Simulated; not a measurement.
# TiO: a O vacancy, part 2 of 3

What does a O vacancy do to the electrons of TiO (P-62m host)? The defect is relaxed in a supercell and its densities are compared with the perfect crystal's.

DFT PBE, scalar-relativistic, plane waves, PAW. Earlier steps stand in the parts before.

### Step 4. The neutral defect

Input file input.yaml:

```yaml
crystal:
  lattice:
    - [7.483632, 4.320677, 0.0]
    - [-7.483632, 4.320677, 0.0]
    - [0.0, 0.0, 8.61994]
  atoms:
    - { symbol: Ti, position: [0.0001073375, 0.3351841115, 0.1666725284], spin: 0.2 }
    - { symbol: Ti, position: [-0.0009635455, 0.3317354624, 0.4998262091] }
    - { symbol: Ti, position: [0.0001089488, 0.3350924441, 0.8329352536], spin: 0.2 }
    - { symbol: Ti, position: [0.333912659, -0.0005175659, 0.1660935232] }
    - { symbol: Ti, position: [0.3340416538, -0.0002026613, 0.4998615349] }
    - { symbol: Ti, position: [0.3339034392, -0.0005188417, 0.833615456] }
    - { symbol: Ti, position: [0.6662531725, 0.6668010521, 0.16577239] }
    - { symbol: Ti, position: [0.6659833229, 0.6665290869, 0.4998441927] }
    - { symbol: Ti, position: [0.6662589136, 0.6667857947, 0.8339252541] }
    - { symbol: Ti, position: [0.0001052206, 0.6644244133, 0.1667419486], spin: 0.2 }
    - { symbol: Ti, position: [-0.0009356116, 0.666739613, 0.4998611654] }
    - { symbol: Ti, position: [0.0001112008, 0.664347605, 0.8330236218], spin: 0.2 }
    - { symbol: Ti, position: [0.3338815648, 0.3338366192, 0.1660704004] }
    - { symbol: Ti, position: [0.3340467828, 0.3336686551, 0.4998257675] }
    - { symbol: Ti, position: [0.3338999918, 0.3338454852, 0.8335915849] }
    - { symbol: Ti, position: [0.666257155, -0.0010992615, 0.1657677763] }
    - { symbol: Ti, position: [0.6659947257, -0.0011102241, 0.4998403763] }
    - { symbol: Ti, position: [0.6662381064, -0.0011339671, 0.8339113989] }
    - { symbol: Ti, position: [0.0032829797, 0.0013659986, -0.0001666288] }
    - { symbol: Ti, position: [0.0013684012, 0.0003904953, 0.3332213318] }
    - { symbol: Ti, position: [0.0013736177, 0.00039876, 0.6664587597] }
    - { symbol: Ti, position: [0.3244134765, 0.6619240225, -0.0001451011], spin: 0.2 }
    - { symbol: Ti, position: [0.3289520887, 0.6642028803, 0.3311000712] }
    - { symbol: Ti, position: [0.328948098, 0.6641666503, 0.6685893072] }
    - { symbol: Ti, position: [0.6733492395, 0.3363970003, -0.0001559038] }
    - { symbol: Ti, position: [0.6675132379, 0.333470804, 0.3330407926] }
    - { symbol: Ti, position: [0.6675136796, 0.333476335, 0.6666434753] }
    - { symbol: O, position: [0.06629788, 0.5328806329, 0.3371115216] }
    - { symbol: O, position: [0.0662994534, 0.5328357216, 0.6625782576] }
    - { symbol: O, position: [0.405991047, 0.2027118407, -0.0001588695] }
    - { symbol: O, position: [0.4048750371, 0.2021646433, 0.3323945467] }
    - { symbol: O, position: [0.4048787117, 0.2021447692, 0.667292538] }
    - { symbol: O, position: [0.7400979266, 0.8697613305, -0.0001604926] }
    - { symbol: O, position: [0.7379805029, 0.8687104203, 0.3326523205] }
    - { symbol: O, position: [0.7379831133, 0.8686931986, 0.6670362569] }
    - { symbol: O, position: [0.1313000807, 0.8625544548, -0.0001254657] }
    - { symbol: O, position: [0.1323154008, 0.868617059, 0.3335472682] }
    - { symbol: O, position: [0.1322729747, 0.8685776204, 0.6661893819] }
    - { symbol: O, position: [0.4640229697, 0.5375525591, -0.0001544899] }
    - { symbol: O, position: [0.4638520211, 0.5357097887, 0.3324495205] }
    - { symbol: O, position: [0.4638735132, 0.5356912867, 0.6672253651] }
    - { symbol: O, position: [0.8018959472, 0.2021904851, -0.0001933658] }
    - { symbol: O, position: [0.7971688208, 0.2002794261, 0.3327156836] }
    - { symbol: O, position: [0.7971195212, 0.2002398983, 0.6669524842] }
    - { symbol: O, position: [0.1312978448, 0.2681799102, -0.0001833736] }
    - { symbol: O, position: [0.1322601618, 0.263108664, 0.3335002036] }
    - { symbol: O, position: [0.1323079229, 0.263114611, 0.6661313351] }
    - { symbol: O, position: [0.4640330698, 0.9259027701, -0.0001590824] }
    - { symbol: O, position: [0.4638744858, 0.9276080243, 0.3324681562] }
    - { symbol: O, position: [0.4638525534, 0.9275709141, 0.6672227243] }
    - { symbol: O, position: [0.8019030136, 0.5991306425, -0.000123183] }
    - { symbol: O, position: [0.7971202208, 0.5963037342, 0.3327476517] }
    - { symbol: O, position: [0.7971723936, 0.5963187136, 0.6669600763] }
magnetization:
  spin_polarized: true
basis:
  ecutwfc: 420
  fft_grid_basis: typed
kpoints:
  mp_grid: { grid: [3, 3, 2] }
hamiltonian:
  xc: pbe
  pseudopotentials: { kind: paw }
scf:
  occupations: { method: gaussian, width: 0.05 }
output:
  forces: true
  stress: false
  eigenvalues: true
  bader: true
  write_density: true
  volumetric_format: npy
  populations: true
```

The run is started by

```
$ dft run input.yaml --threads 8 --pin off --max-ram 16384MiB --backend cpu --events-out ev --progress --plain --runs-dir out
```

Output:

```text
Warning: RAYON_NUM_THREADS=8 ignored (pool sized by the plan → 8); use --threads N
Engine: dft, aarch64-unknown-linux-gnu
Pseudopotentials: kind: paw
Pseudopotential: Ti, paw, valence charge 12, recommended cutoff 420 eV (normal), Ti.paw
Pseudopotential: O, paw, valence charge 6, recommended cutoff 420 eV (normal), O.paw
Functional definition: PBE
  parameter kappa = 0.804
  parameter beta = 0.06672455060314922
  exchange = pbe_x(kappa = kappa, mu = beta*pi^2/3)
  correlation = pbe_c(beta = beta)
Crystal: 53 atoms, lattice volume = 557.440 Å³
Basis set: ecut = 420 eV, 10907 PW (Γ), exchange–correlation on 120×120×120 points (8 copies of the dense FFT grid, shifted against one another)
Bands: 294, of which v1, the nominal top of the filled ones, is band 240 counted from 1 (239 counted from 0)
Symmetry: 1 space group operations
Space group: P1 (ITA 1), of the structure as read, at distance tolerance 8.2e-5 Å
Magnetic group: BNS 1.1 (UNI 1), of the structure as read, at distance tolerance 8.2e-5 Å
k-points: 10 of 18 (time reversal used)
Non-local potential: Ti, projectors of the file, l = 0: 3, l = 1: 2, l = 2: 3, l = 3: 1
Non-local potential: O, projectors of the file, l = 0: 2, l = 1: 2, l = 2: 1
PAW form: soft (Blöchl's): semilocal exchange-correlation on the pseudo side does not see the compensation charge
PAW one-centre angular grid: Ti, 590 points (default); XC on 64 Gauss nodes
PAW one-centre angular grid: O, 110 points (default); XC on 64 Gauss nodes
Initial density: superposition of atomic densities (chi_scale 0.1, normalization cell, long waves kept (reshape's long-wave potential 0.32 eV rms))
Starting moments: Σ|m| = 1 μB on 5 of 53 sites
Initial wavefunctions: pseudopotential atomic-orbital guess
Functional: x = pbe(κ = 0.804, μ = 0.2195149727645171), c = pbe(β = 0.06672455060314922)
SCF iter   1: F=—  HF=-82323.434379 eV  |F-HF|=—  |Δ(HF+E_count)|=         —  Δρ=5.64e-2 (↑5.56e-2 ↓5.64e-2)  dr2=1.23e2  dr2_m=7.14e-2  M=0.105 μB ∫|m|=0.194 μB  β_m=0.30  ethr=3.10e-3  ⟨swp⟩=5.8  Hψ=22453  notcnv=0  defer=31
Mixer restart at iter 1: flushing history
preconditioner: auto → Kerker (q_TF=auto, 2.661 Å⁻¹)  [metal: Δε(μ)=0.005 eV  Ē_g=8.970 eV  σ=0.050 eV  W_gap=0.06  n_scr=198 (ndim 8)  ℏωp=25.6 eV  f_vac=0.000  D(μ)=11.17/eV (n_scr^D=70)]
spin=Collinear: Kerker preconditioning applied to the charge; magnetization (m = ρ↑ − ρ↓) channel mixes plain (no charge-response kernel on spin).
SCF iter   2: F=—  HF=-82314.161728 eV  |F-HF|=—  |Δ(HF+E_count)|=    9.27e0  Δρ=2.41e-2 (↑2.29e-2 ↓2.41e-2)  dr2=2.06e1  dr2_m=2.13e-2  M=0.282 μB ∫|m|=0.348 μB  β_m=0.31  ethr=3.10e-3  ⟨swp⟩=3.0  Hψ=11413  notcnv=0  defer=919
[... 16 lines left out ...]
SCF iter  19: F=—  HF=-82313.218701 eV  |F-HF|=—  |Δ(HF+E_count)|=   2.58e-8  Δρ=1.54e-6 (↑1.51e-6 ↓1.54e-6)  dr2=1.06e-7  dr2_m=3.07e-10  M=-0.000 μB ∫|m|=0.000 μB  β_m=0.69  ethr=5.52e-11  ⟨swp⟩=2.0  Hψ=10171  notcnv=0  defer=920
SCF iter  20: F=—  HF=-82313.218701 eV  |F-HF|=—  |Δ(HF+E_count)|=   5.41e-9  Δρ=1.52e-6 (↑1.52e-6 ↓1.46e-6)  dr2=8.62e-8  dr2_m=3.08e-10  M=-0.000 μB ∫|m|=0.000 μB  β_m=0.58  ethr=2.21e-11  ⟨swp⟩=2.0  Hψ=7572  notcnv=0  defer=920
SCF iter  21: F=-82313.218701 eV  HF=-82313.218701 eV  |F-HF|=7.52e-9  |Δ(HF+E_count)|=   6.53e-9  Δρ=5.21e-7 (↑5.21e-7 ↓4.80e-7)  dr2=1.01e-8  dr2_m=8.73e-11  M=-0.000 μB ∫|m|=0.000 μB  ethr=1.80e-11  ⟨swp⟩=13.1  Hψ=26077  notcnv=0
SCF 1 converged in 21 iterations: F = -82313.218701 eV  dr2 = 1.01e-8
WARN: the starting moments were not kept: the SCF closed with an absolute magnetisation of 7.1e-5 μB, where they sum to 1 μB in size (5 sites). That is at most 0.1 of that sum. Measured as dr2_m measures the in/out step, that magnetisation stands 1.9e-10 eV from none, at or under the dr2_threshold of 1.0e-7 eV: it is no larger than a step whose dr2_m would equal this threshold. The system may hold no moment; this SCF shows only that its start led to no more than that. To try another start: raise the starting moments (crystal.atoms[].spin, magnetization.per_species, magnetization.initial_magnetization, or on a non-collinear deck that types none of these the spinor_matrix: blocks that start its atoms; where the total moment is fixed, keep their sum and leave initial_magnetization as it is; typed ones take the place of any that the run laid by itself, positive ones on a crystal's lanthanoids without a Hubbard term where scf.initial_density.shell_occupations: [] is typed) or, if the notice of its spin-set hold's release reads "site moments contracting" or "site moments show no strong build", lengthen the hold (scf.mixing.spin_hold: { on: { confirm: 4 } }). Each may lead to a state that holds a moment. A second SCF, from the converged charge density, with the starting moments and any scf.initial_density.shell_occupations laid on it anew, would have followed, and was not run: the deck does not ask for one (magnetization.retry_lost_moments is false, the default). To let it run, set magnetization.retry_lost_moments: true and run the deck again, where that key's refused combinations let it; where memory then withholds it, that run's warning says so.
SCF converged after 21 iterations
Magnetization: -0.0000 μB (240.0000 up, 240.0000 down)
Absolute magnetization: 0.0001 μB (∫|ρ↑−ρ↓|, with the PAW one-centre terms)
Spin contamination: 0.0000 ħ² per cell (⟨S²⟩ above its minimum at these occupations)
Per-site moments (μB) at R_I (Å): [(-5.989003246837348e-6, 0.8598931750841781), (1.8156684568084635e-7, 0.8569493038695986), (-5.835546349349538e-6, 0.8597721941092478), (-1.4323242515451388e-8, 0.8653910892862395), (9.208309065632498e-7, 0.8655549350573655), (3.794123792943103e-7, 0.8654761265176653), (4.278066274580933e-7, 0.8647983767921436), (7.983286017033387e-7, 0.8667131762205892), (7.833879073842999e-7, 0.8647876118459275), (-5.848527696607986e-6, 0.8597968112296671), (2.059282423627879e-7, 0.8569387583946775), (-5.991616367827485e-6, 0.8599039570573634), (3.7656604533371334e-7, 0.8654798963573379), (9.318703289455704e-7, 0.8655610145592479), (-1.9817194169646174e-8, 0.865394851684737), (7.693541872565708e-7, 0.8647767089229568), (8.139539262155418e-7, 0.8667215805315259), (4.123655998647501e-7, 0.8647511211817305), (4.6356482769892446e-7, 0.8124517937242222), (-8.650867470581361e-7, 0.8110128378998648), (-8.683181170645484e-7, 0.8110056076265282), (-1.831368930683452e-6, 0.8153556908293224), (2.8438259693605087e-7, 0.8110947779760047), (2.8102386129897985e-7, 0.8110775701756988), (1.3027987831768996e-6, 0.8111202780483784), (-1.7320423847722965e-7, 0.8107669178274111), (-1.732264350101327e-7, 0.8107569666026188), (1.0444134061594165e-7, 0.8110947779760047), (1.0412747137606897e-7, 0.8110775701756988), (-1.2297891231490597e-7, 0.8253342665572434), (-7.743038020690707e-8, 0.8107669178274111), (-7.7430594264408e-8, 0.8107569666026188), (-1.359616261796805e-7, 0.8124517937242222), (-2.118608931409559e-8, 0.8130804938562922), (-2.1277485024089026e-8, 0.8130886138268264), (3.283828489600799e-7, 0.8239242027424973), (1.2018609783711472e-7, 0.8110196783351559), (1.1592383560272897e-7, 0.8110199296979541), (1.0486811575639397e-7, 0.8153611667075311), (-1.0169438979748798e-7, 0.8131881239051746), (-1.0175078269465806e-7, 0.8132134509156493), (2.121833576498707e-7, 0.8111814596098925), (1.3602091557901856e-8, 0.8114333891956), (1.7445467030282816e-8, 0.8114201850350324), (3.304745007194725e-7, 0.8238783030593987), (1.1642260989930133e-7, 0.8110128378998648), (1.199204340012004e-7, 0.8110056076265282), (1.046620397562564e-7, 0.8153556908293224), (-1.0293136205440695e-7, 0.8132267580438606), (-1.0296548771271123e-7, 0.8132231311840922), (2.1209507559831525e-7, 0.8111202780483784), (1.6656817567194433e-8, 0.8113910959373195), (1.2673238920646129e-8, 0.8114190590004814)]
Free energy (F): -82313.218701 eV
Harris-Foulkes:  -82313.218701 eV  (|F-HF|=7.52e-9)
Internal energy: -82313.208462 eV  (E = F + TS)
E sigma→0 (E₀):  -82313.213581 eV
Entropy (-TS):   -0.010239 eV (-0.193 meV/atom)
Fermi energy:    15.777720 eV
--- Per-component energies (eV) ---
  E_band       = -3377.812723
  E_kinetic    = 11996.464924
  E_local      = -27225.617613  (includes V_loc(G=0)·N_el)
  E_nonlocal   = 1447.465319
  E_hartree    = 10866.086650
  E_xc         = -4585.611230
  E_vxc        = -5791.729790  (∫ρ·V_xc dr)
  E_paw        = -32395.202210  (= ΣΔE_a)
  E_vpaw       = -5536.633862  (= ΣTr[D̂ρ^β])
  E_aug_tail   = 0.066655  (compensation charges beyond the density's cutoff)
  E_ewald      = -42416.860957
  E_smearing   = -0.010239  (= −TS)
  E_closure    = -0.000000  (closes the sum)
  Σ components = -82313.218701   (vs F -82313.218701, Δ=0.00e0)
--- Forces (eV/Å), atoms counted from 1 ---
  atom   1  Ti     0.01099745    -0.01313607     0.01658377
  atom   2  Ti     0.00458550    -0.00164902     0.00092575
  atom   3  Ti     0.00832956    -0.01312291    -0.01517965
  atom   4  Ti    -0.00144264    -0.00252782     0.00256022
  atom   5  Ti    -0.00380393     0.00056902    -0.00097543
  atom   6  Ti    -0.00023600    -0.00371358    -0.00380401
  atom   7  Ti     0.00339355    -0.00801046    -0.00202863
  atom   8  Ti    -0.00381580     0.00467372     0.00040502
  atom   9  Ti     0.00416219    -0.00716503     0.00172065
  atom  10  Ti    -0.01630959     0.00241687     0.01715652
  atom  11  Ti    -0.00490831     0.00075153    -0.00090869
  atom  12  Ti    -0.01697805     0.00352665    -0.01854536
  atom  13  Ti    -0.00223869    -0.00007012     0.00386809
  atom  14  Ti     0.00113174    -0.00360434     0.00041737
  atom  15  Ti    -0.00154718    -0.00090380    -0.00239695
  atom  16  Ti    -0.00747194     0.00013300    -0.00326081
  atom  17  Ti     0.00581062    -0.00231243     0.00020613
  atom  18  Ti    -0.00799766     0.00047400     0.00214782
  atom  19  Ti    -0.00025188    -0.00397454     0.00084018
  atom  20  Ti    -0.00125467     0.00006598     0.00245391
  atom  21  Ti     0.00039064    -0.00151575    -0.00204204
  atom  22  Ti     0.00238267     0.00287728    -0.00099228
  atom  23  Ti     0.00040325     0.00014727     0.00381588
  atom  24  Ti    -0.00048581     0.00154371    -0.00395082
  atom  25  Ti     0.00085691    -0.00236291    -0.00017571
  atom  26  Ti     0.00095366     0.00105554     0.00127681
  atom  27  Ti     0.00132018     0.00144253    -0.00104461
  atom  28  O      0.00306146     0.00473373     0.00854039
  atom  29  O      0.00200631     0.00498059    -0.00854214
  atom  30  O      0.00283278     0.00450672     0.00026379
  atom  31  O      0.00132739     0.00058098    -0.00297157
  atom  32  O      0.00037340     0.00088072     0.00284742
  atom  33  O      0.00136368     0.00267229     0.00033505
  atom  34  O      0.00086809     0.00131796    -0.00272786
  atom  35  O      0.00032017     0.00137757     0.00226568
  atom  36  O      0.00782805     0.00140082    -0.00139999
  atom  37  O      0.00119707    -0.00037439     0.00056281
  atom  38  O      0.00232505     0.00201923    -0.00109602
  atom  39  O      0.00074264     0.00156636    -0.00003385
  atom  40  O     -0.00098636    -0.00043396    -0.00335421
  atom  41  O     -0.00232505    -0.00007301     0.00348524
  atom  42  O     -0.00028175    -0.00027900     0.00147624
  atom  43  O     -0.00039812     0.00146270    -0.00161632
  atom  44  O      0.00109100     0.00376049     0.00128830
  atom  45  O     -0.00278061     0.00733896     0.00075879
  atom  46  O      0.00075389     0.00348963     0.00144552
  atom  47  O     -0.00073660     0.00135659    -0.00095873
  atom  48  O      0.00048367     0.00082936     0.00060270
  atom  49  O      0.00123382    -0.00202631    -0.00365109
  atom  50  O      0.00090195    -0.00158671     0.00433164
  atom  51  O     -0.00134434     0.00031414    -0.00123243
  atom  52  O      0.00269830     0.00376070    -0.00230528
  atom  53  O      0.00147165     0.00082184     0.00261319
  max |Σ_I F_I| component: 6.32e-6 eV/Å
--- Band table (eV; the first three rows and the last of 20) ---
[... 4 lines left out ...]
--- Löwdin populations: 53 sites ---
  site symbol       q [e]    m [muB]
     0     Ti     11.3137    -0.0000
     1     Ti     11.1976     0.0000
     2     Ti     11.3137    -0.0000
     3     Ti     11.1996     0.0000
     4     Ti     11.2015     0.0000
     5     Ti     11.1996     0.0000
     6     Ti     11.2003     0.0000
     7     Ti     11.2028     0.0000
     8     Ti     11.2004     0.0000
     9     Ti     11.3137    -0.0000
    10     Ti     11.1976     0.0000
    11     Ti     11.3138    -0.0000
    12     Ti     11.1996     0.0000
    13     Ti     11.2015     0.0000
    14     Ti     11.1996    -0.0000
    15     Ti     11.2004     0.0000
    16     Ti     11.2029     0.0000
    17     Ti     11.2003     0.0000
    18     Ti     11.3796     0.0000
    19     Ti     11.3677    -0.0000
    20     Ti     11.3677    -0.0000
    21     Ti     11.4628    -0.0000
    22     Ti     11.3753     0.0000
    23     Ti     11.3753     0.0000
    24     Ti     11.3964     0.0000
    25     Ti     11.3684    -0.0000
    26     Ti     11.3684    -0.0000
    27      O      6.6311     0.0000
    28      O      6.6311     0.0000
    29      O      6.6537    -0.0000
    30      O      6.6440    -0.0000
    31      O      6.6440    -0.0000
    32      O      6.6410    -0.0000
    33      O      6.6436    -0.0000
    34      O      6.6436    -0.0000
    35      O      6.6436     0.0000
    36      O      6.6458     0.0000
    37      O      6.6459     0.0000
    38      O      6.6408     0.0000
    39      O      6.6434    -0.0000
    40      O      6.6434    -0.0000
    41      O      6.6323     0.0000
    42      O      6.6451    -0.0000
    43      O      6.6451    -0.0000
    44      O      6.6435     0.0000
    45      O      6.6459     0.0000
    46      O      6.6458     0.0000
    47      O      6.6408     0.0000
    48      O      6.6434    -0.0000
    49      O      6.6434    -0.0000
    50      O      6.6322     0.0000
    51      O      6.6451    -0.0000
    52      O      6.6451    -0.0000
  spilling = 0.005785 (of n_electrons = 480.000000)
--- Bader charges: 53 sites ---
  site symbol  charge [e]  shift [e]    m [muB]
     0     Ti      1.1983     0.0001     0.0000
     1     Ti      1.4695     0.0002     0.0000
     2     Ti      1.1992     0.0001     0.0000
     3     Ti      1.4651     0.0001     0.0000
     4     Ti      1.4464     0.0001     0.0000
     5     Ti      1.4650     0.0001     0.0000
     6     Ti      1.4548     0.0001     0.0000
     7     Ti      1.4461     0.0001     0.0000
     8     Ti      1.4546     0.0001     0.0000
     9     Ti      1.1987     0.0001     0.0000
    10     Ti      1.4694     0.0002     0.0000
    11     Ti      1.1979     0.0001     0.0000
    12     Ti      1.4649     0.0001     0.0000
    13     Ti      1.4462     0.0001     0.0000
    14     Ti      1.4649     0.0001     0.0000
    15     Ti      1.4545     0.0001     0.0000
    16     Ti      1.4462     0.0001     0.0000
    17     Ti      1.4549     0.0001     0.0000
    18     Ti      1.0707     0.0014     0.0000
    19     Ti      1.1348     0.0018     0.0000
    20     Ti      1.1348     0.0018     0.0000
    21     Ti      0.7803     0.0011     0.0000
    22     Ti      1.1410     0.0018     0.0000
    23     Ti      1.1410     0.0018     0.0000
    24     Ti      1.1208     0.0016     0.0000
    25     Ti      1.1342     0.0018     0.0000
    26     Ti      1.1341     0.0018     0.0000
    27      O     -1.3444     0.0008     0.0000
    28      O     -1.3445     0.0008     0.0000
    29      O     -1.3510     0.0004     0.0000
    30      O     -1.3438     0.0006     0.0000
    31      O     -1.3438     0.0006     0.0000
    32      O     -1.3411     0.0007     0.0000
    33      O     -1.3418     0.0006     0.0000
    34      O     -1.3418     0.0006     0.0000
    35      O     -1.3619     0.0005     0.0000
    36      O     -1.3435     0.0007     0.0000
    37      O     -1.3435     0.0007     0.0000
    38      O     -1.3397     0.0006     0.0000
    39      O     -1.3434     0.0006     0.0000
    40      O     -1.3434     0.0006     0.0000
    41      O     -1.3600     0.0007     0.0000
    42      O     -1.3414     0.0007     0.0000
    43      O     -1.3414     0.0007     0.0000
    44      O     -1.3619     0.0005     0.0000
    45      O     -1.3435     0.0007     0.0000
    46      O     -1.3435     0.0007     0.0000
    47      O     -1.3397     0.0006     0.0000
    48      O     -1.3434     0.0006     0.0000
    49      O     -1.3434     0.0006     0.0000
    50      O     -1.3600     0.0007     0.0000
    51      O     -1.3414     0.0007     0.0000
    52      O     -1.3414     0.0007     0.0000
  estimated error of the sums over rays = 9.1e-4 e
```

Run time: 4.8 min. Hardware: 8 threads of Arm Neoverse V2, shared host; peak memory 7.1 GiB.

Density of the defect cell less that of the perfect one in a lattice plane of the grid's cell (edges 8.64 and 8.64 Å, at 1.000 of the third edge), which holds Ti and O.

Values in e/Å³, 12 rows by 12 columns:
```
 0.01 -0.24 -0.48  0.01  0.00 -0.03  0.19  0.01 -0.04  0.04  0.12 -0.20
-0.02  0.17  0.44  0.02  0.02  0.14  0.03 -0.01 -0.25  0.10  0.02  0.00
 0.02  0.11  0.03  0.01 -0.09 -0.57 -0.01 -0.01 -0.02  0.01  0.01  0.01
-0.01 -0.16 -0.22  0.67 -0.08 -0.59  0.02  0.01  0.00 -0.01  0.25  0.07
-0.43 -4.47 -1.12  0.70  0.01  0.14  0.15 -0.02 -0.02 -0.35  0.14  0.02
-2.56 -4.56 -0.24  0.01  0.02 -0.03 -0.28 -0.01 -0.04 -0.10  0.01 -0.05
-0.44 -0.16  0.03  0.02  0.00 -0.04 -0.01 -0.01 -0.01  0.49  0.04 -0.04
-0.01  0.13  0.41  0.01  0.00  0.00  0.01 -0.45 -0.05  0.52  0.00  0.01
 0.02  0.15 -0.46 -0.02 -0.02  0.02  0.07 -0.41  0.00 -0.12  0.09  0.07
-0.02 -0.20 -0.05 -0.01 -0.19  0.07  0.01 -0.01 -0.04 -0.34  0.29  0.01
-0.04  0.23  0.01 -0.01 -0.02  0.00 -0.01 -0.01 -0.02  0.00  0.01  0.00
 0.00  0.27 -0.05 -0.03  0.00 -0.05 -0.33 -0.02  0.00  0.00  0.01 -0.24
```
Columns run along the first of these edges and rows up along the second, over one cell in 12 and 12 even steps from the bottom left corner. Atoms in the plane (fractional): Ti at (0.00, 0.00), Ti at (0.32, 0.66), Ti at (0.67, 0.34), O at (0.41, 0.20), O at (0.74, 0.87), O at (0.13, 0.86), O at (0.46, 0.54), O at (0.80, 0.20), O at (0.13, 0.27), O at (0.46, 0.93), O at (0.80, 0.60).

[end of part 2 of 3]
